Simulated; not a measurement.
# AgIO3: a single-point run

Wanted: field gradients for AgIO3.

Program: an electronic-structure code. Level of theory: DFT, PBE, plane-wave PAW, default files, scalar-relativistic. These are calculated values, not measurements.

### 1 The starting structure

Symmetry: Pnma, No. 62, orthorhombic system. The conventional cell has a = 6.646 Å, b = 8.445 Å, c = 5.915 Å, α = 90.00°, β = 90.00°, γ = 90.00°. Ag (site symmetry -1) has 6 O at 2.46 to 2.56 Å as nearest neighbours. I (site symmetry m) is surrounded by 3 O at 1.84 to 1.85 Å. O (site symmetry 1) has 1 I at 1.85 Å and 2 Ag at 2.46 to 2.54 Å as nearest neighbours. O (site symmetry m) is surrounded by 1 I at 1.84 Å and 2 Ag at 2.56 Å.

Coordinates:

```
CELL_PARAMETERS angstrom
6.64582 0.00000 0.00000
0.00000 8.44508 0.00000
0.00000 0.00000 5.91506
ATOMIC_POSITIONS crystal
Ag 0.50000 0.00000 0.00000
Ag 0.50000 0.50000 0.00000
Ag 0.00000 0.00000 0.50000
Ag 0.00000 0.50000 0.50000
I 0.01820 0.25000 0.01214
I 0.51820 0.25000 0.48786
I 0.48180 0.75000 0.51214
I 0.98180 0.75000 0.98786
O 0.16672 0.08551 0.13292
O 0.16672 0.41449 0.13292
O 0.39827 0.75000 0.21500
O 0.89827 0.75000 0.28500
O 0.66672 0.08551 0.36708
O 0.66672 0.41449 0.36708
O 0.33328 0.91449 0.63292
O 0.33328 0.58551 0.63292
O 0.10173 0.25000 0.71500
O 0.60173 0.25000 0.78500
O 0.83328 0.58551 0.86708
O 0.83328 0.91449 0.86708
```

### 2 The run

Contents of input.yaml:

```yaml
crystal:
  lattice:
    - [6.645817, 0.0, 0.0]
    - [0.0, 8.445084, 0.0]
    - [0.0, 0.0, 5.915064]
  atoms:
    - { symbol: Ag, position: [0.5, 0.0, 0.0] }
    - { symbol: Ag, position: [0.5, 0.5, 0.0] }
    - { symbol: Ag, position: [0.0, 0.0, 0.5] }
    - { symbol: Ag, position: [0.0, 0.5, 0.5] }
    - { symbol: I, position: [0.018199, 0.25, 0.012139] }
    - { symbol: I, position: [0.518199, 0.25, 0.487861] }
    - { symbol: I, position: [0.481801, 0.75, 0.512139] }
    - { symbol: I, position: [0.981801, 0.75, 0.987861] }
    - { symbol: O, position: [0.166719, 0.085514, 0.132917] }
    - { symbol: O, position: [0.166719, 0.414486, 0.132917] }
    - { symbol: O, position: [0.398273, 0.75, 0.215003] }
    - { symbol: O, position: [0.898273, 0.75, 0.284997] }
    - { symbol: O, position: [0.666719, 0.085514, 0.367083] }
    - { symbol: O, position: [0.666719, 0.414486, 0.367083] }
    - { symbol: O, position: [0.333281, 0.914486, 0.632917] }
    - { symbol: O, position: [0.333281, 0.585514, 0.632917] }
    - { symbol: O, position: [0.101727, 0.25, 0.715003] }
    - { symbol: O, position: [0.601727, 0.25, 0.784997] }
    - { symbol: O, position: [0.833281, 0.585514, 0.867083] }
    - { symbol: O, position: [0.833281, 0.914486, 0.867083] }
kpoints:
  mp_grid: { grid: [3, 3, 4] }
scf:
  occupations: { method: fermi_dirac, width: 0.02 }
  mixing: { algorithm: broyden, beta: 1.5, ndim: 1, preconditioner: none }
  max_iter: 75
hamiltonian:
  xc: pbe
  pseudopotentials: { kind: paw }
output:
  forces: true
  stress: true
  populations: true
  efg:
    quadrupole_moments_barn: { I: -0.68822, O: -0.02558 }
    contact_densities: true
```

Launch:

```sh
$ dft run input.yaml --threads 1 --pin off --max-ram 2560MiB --backend cpu --events-out ev --progress --plain --runs-dir out
```

The log of the run:

```text
Error: invalid value for `scf.mixing.beta`: must be finite and in (0, 1]; got 1.5
```

Run time: 0.01 s. Hardware: 1 thread of Arm Neoverse V2, shared host; peak memory 0.06 GiB.

### 3 Diagnosis

The run ended at the input check. It says: «invalid value for `scf.mixing.beta`: must be finite and in (0, 1]; got 1.5»

The program checks this value's range before starting, and it fails the check.

What to do: choose a value inside the allowed range.

### 4 What came out

```
quantity               value
  ending             refused
   cause  value out of range
```

Nothing from this run should be quoted.
